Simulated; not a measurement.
**Zn3Ge: energies, forces and stress near the listed structure**

A set of self-consistent runs on Zn3Ge under random distortions, distortions that keep the symmetry, to map its energy surface near the listed cell.

Computed with an electronic-structure code (DFT PBEsol, scalar-relativistic, plane waves, PAW, unless a step's input says otherwise).

### 1 The starting structure

It takes space group I4/mmm (No. 139, tetragonal). The conventional cell has a = 3.946 Å, b = 3.946 Å, c = 7.971 Å, α = 90.00°, β = 90.00°, γ = 90.00°. Around Zn (site symmetry -4m2) lie 8 Zn at 2.79 to 2.80 Å and 4 Ge at 2.80 Å. Around Zn (site symmetry 4/mmm) lie 4 Ge at 2.79 Å and 8 Zn at 2.80 Å. Ge (site symmetry 4/mmm) is surrounded by 12 Zn at 2.79 to 2.80 Å.

Coordinates:

```cif
data_structure
_symmetry_space_group_name_H-M 'P 1'
_symmetry_Int_Tables_number 1
_cell_length_a 4.8655
_cell_length_b 4.8655
_cell_length_c 4.8655
_cell_angle_alpha 132.148
_cell_angle_beta 132.148
_cell_angle_gamma 69.995
_cell_volume 62.08
loop_
_atom_site_label
_atom_site_type_symbol
_atom_site_fract_x
_atom_site_fract_y
_atom_site_fract_z
_atom_site_occupancy
Zn1 Zn 0.75000 0.25000 0.50000 1
Zn2 Zn 0.25000 0.75000 0.50000 1
Zn3 Zn 0.50000 0.50000 0.00000 1
Ge1 Ge 0.00000 0.00000 0.00000 1
```

The structure comes from the Materials Project (structure only).

### 2 Random moves and strain, cell strained

The change: strain xx, yy, zz, yz, xz, xy = -1.6, -1.9, -3.2, -0.4, +0.5, +0.0 %; atoms moved by 0.15 Å root mean square, at most 0.22 Å.

input.yaml reads:

```yaml
crystal:
  lattice:
    - [-1.9220355827, 1.920587755, 3.8387117558]
    - [1.9639653985, -1.9519952596, 3.8750191948]
    - [1.9208121799, 1.9507718567, -3.8542608112]
  atoms:
    - { symbol: Zn, position: [0.7715180449, 0.2733652697, 0.5168733465] }
    - { symbol: Zn, position: [0.2546201616, 0.6965073324, 0.4469651385] }
    - { symbol: Zn, position: [0.4843419018, 0.5105324574, 0.0168252021] }
    - { symbol: Ge, position: [-0.0104801083, 0.0195974744, 0.0193388468] }
basis:
  ecutwfc: 420
kpoints:
  mp_grid: { grid: [10, 10, 14] }
hamiltonian:
  xc: pbesol
scf:
  occupations: { method: gaussian, width: 0.1 }
output:
  forces: true
  stress: true
  eigenvalues: true
```

Started as:

```
$ dft run input.yaml --threads 1 --pin off --max-ram 1331MiB --backend cpu --events-out ev --progress --plain --runs-dir out
```

The program printed (excerpt; [...] marks lines left out):

```text
Warning: RAYON_NUM_THREADS=1 ignored (pool sized by the plan → 1); use --threads N
[...]
Pseudopotentials: kind: paw
Pseudopotential: Zn, paw, valence charge 12, recommended cutoff 420 eV (normal), Zn.paw
Pseudopotential: Ge, paw, valence charge 14, recommended cutoff 420 eV (normal), Ge.paw
Functional definition: PBEsol
[...]
Crystal: 4 atoms, lattice volume = 58.002 Å³
Basis set: ecut = 420 eV, 1135 PW (Γ), exchange–correlation on 64×64×64 points (8 copies of the dense FFT grid, shifted against one another)
Bands: 30, of which v1, the nominal top of the filled ones, is band 25 counted from 1 (24 counted from 0)
Symmetry: 1 space group operations
Space group: P1 (ITA 1), of the structure as read, at distance tolerance 3.9e-5 Å
k-points: 704 of 1400 (time reversal used)
[...]
SCF iter   1: F=—  HF=-14095.479359 eV  |F-HF|=—  |Δ(HF+E_count)|=         —  Δρ=4.33e-3  dr2=7.21e-3  ethr=1.77e-3  ⟨swp⟩=5.9  Hψ=95219  notcnv=0
[...]
SCF iter   7: F=-14095.476024 eV  HF=-14095.476024 eV  |F-HF|=1.08e-7  |Δ(HF+E_count)|=   6.67e-7  Δρ=1.53e-5  dr2=9.30e-8  ethr=2.00e-10  ⟨swp⟩=5.2  Hψ=105577  notcnv=0
[...]
SCF converged after 7 iterations
Free energy (F): -14095.476024 eV
[...]
E sigma→0 (E₀):  -14095.473342 eV
Entropy (-TS):   -0.005364 eV (-1.341 meV/atom)
Fermi energy:    12.649573 eV
[...]
--- Forces (eV/Å), atoms counted from 1 ---
  atom   1  Zn    -0.38485721    -0.15428543    -0.71170762
  atom   2  Zn     0.99913285     0.01415284    -0.44907355
  atom   3  Zn    -0.32166405     0.08446059     0.83505924
  atom   4  Ge    -0.29264559     0.05567151     0.32573110
[...]
--- Stress (GPa, compression-positive) ---
        7.596424       0.285346      -0.545666
        0.285346       6.891385       0.716226
       -0.545666       0.716226       8.486167
  P = ⅓ Tr σ = 7.6580 GPa (76.580 kbar)
--- Band table (eV; the first three rows and the last of 704) ---
[...]
```

Wall time 4.1 min (1 thread of an Arm CPU, shared host); peak memory 1.1 GiB.

### 3 A change within the space group

What differs from the listed cell: strain xx, yy, zz, yz, xz, xy = +0.2, +0.2, +6.2, +0.0, +0.0, +0.0 %.

input.yaml reads:

```yaml
crystal:
  lattice:
    - [-1.9777885422, 1.9777885422, 4.2340743881]
    - [1.9777885422, -1.9777885422, 4.2340743881]
    - [1.9777885422, 1.9777885422, -4.2340743881]
  atoms:
    - { symbol: Zn, position: [0.75, 0.25, 0.5] }
    - { symbol: Zn, position: [0.25, 0.75, 0.5] }
    - { symbol: Zn, position: [0.5, 0.5, 0.0] }
    - { symbol: Ge, position: [0.0, 0.0, 0.0] }
basis:
  ecutwfc: 420
kpoints:
  mp_grid: { grid: [16, 16, 16] }
hamiltonian:
  xc: pbesol
scf:
  occupations: { method: gaussian, width: 0.1 }
output:
  forces: true
  stress: true
  eigenvalues: true
  populations: true
```

Started as:

```
$ dft run input.yaml --threads 1 --pin off --max-ram 1331MiB --backend cpu --events-out ev --progress --plain --runs-dir out
```

The program printed (excerpt; [...] marks lines left out):

```text
Warning: RAYON_NUM_THREADS=1 ignored (pool sized by the plan → 1); use --threads N
[...]
[... 4 set-up lines as earlier in the session ...]
[...]
Crystal: 4 atoms, lattice volume = 66.249 Å³
Basis set: ecut = 420 eV, 1339 PW (Γ), exchange–correlation on 72×72×72 points (8 copies of the dense FFT grid, shifted against one another)
Bands: 30, of which v1, the nominal top of the filled ones, is band 25 counted from 1 (24 counted from 0)
Symmetry: 16 space group operations
Space group: I4/mmm (ITA 139), of the structure as read, at distance tolerance 4.0e-5 Å
k-points: 349 of 4096
[...]
SCF iter   1: F=—  HF=-14095.632852 eV  |F-HF|=—  |Δ(HF+E_count)|=         —  Δρ=3.01e-3  dr2=4.30e-3  ethr=1.77e-3  ⟨swp⟩=5.8  Hψ=46983  notcnv=0
[...]
SCF converged after 7 iterations
Free energy (F): -14095.630736 eV
[...]
E sigma→0 (E₀):  -14095.626935 eV
Entropy (-TS):   -0.007602 eV (-1.900 meV/atom)
Fermi energy:    10.522642 eV
[...]
--- Forces (eV/Å), atoms counted from 1 ---
  atom   1  Zn     0.00000000     0.00000000     0.00000000
  atom   2  Zn     0.00000000     0.00000000     0.00000000
  atom   3  Zn     0.00000000     0.00000000     0.00000000
  atom   4  Ge     0.00000000     0.00000000     0.00000000
[...]
--- Stress (GPa, compression-positive) ---
       -4.281295       0.000000       0.000000
        0.000000      -4.281295      -0.000000
       -0.000000       0.000000      -6.396735
  P = ⅓ Tr σ = -4.9864 GPa (-49.864 kbar)
--- Band table (eV; the first three rows and the last of 349) ---
[...]
--- Löwdin populations: 4 sites ---
  site symbol       q [e]
     0     Zn     11.1969
     1     Zn     11.1969
     2     Zn     11.1315
     3     Ge     15.4992
  spilling = 0.019511 (of n_electrons = 50.000000)
```

Wall time 90 s (1 thread of an Arm CPU, shared host); peak memory 0.75 GiB.

By site:

```csv
atom,Löwdin electrons
Zn1,11.20
Zn2,11.20
Zn3,11.13
Ge4,15.50
```

The Löwdin counts miss 0.98 of the 50 electrons, which the atomic orbitals do not span, so they are no charges.

### 4 All points side by side

| step | case | energy (meV/atom) | pressure (GPa) | largest force (eV/Å) | gap on the mesh (eV) |
| --- | --- | --- | --- | --- | --- |
| 2 | random moves and strain, cell strained | +0.0 | 7.7 | 1.10 | 0.00 |
| 3 | a change within the space group | -38.4* | -5.0 | 0.00 | 0.00 |

Energies are counted from step 2, with the smearing taken to zero; a star marks another k mesh, which can shift energies by itself, so starred rows don't rank against the others. A gap of 0.00 means none on the mesh at this level.

**Reading.** Among the distorted cells of the listed formula and level the largest force, 1.10 eV/Å, acts on Zn2 in step 2. The distorted cells of the listed formula and level show no gap on the mesh.
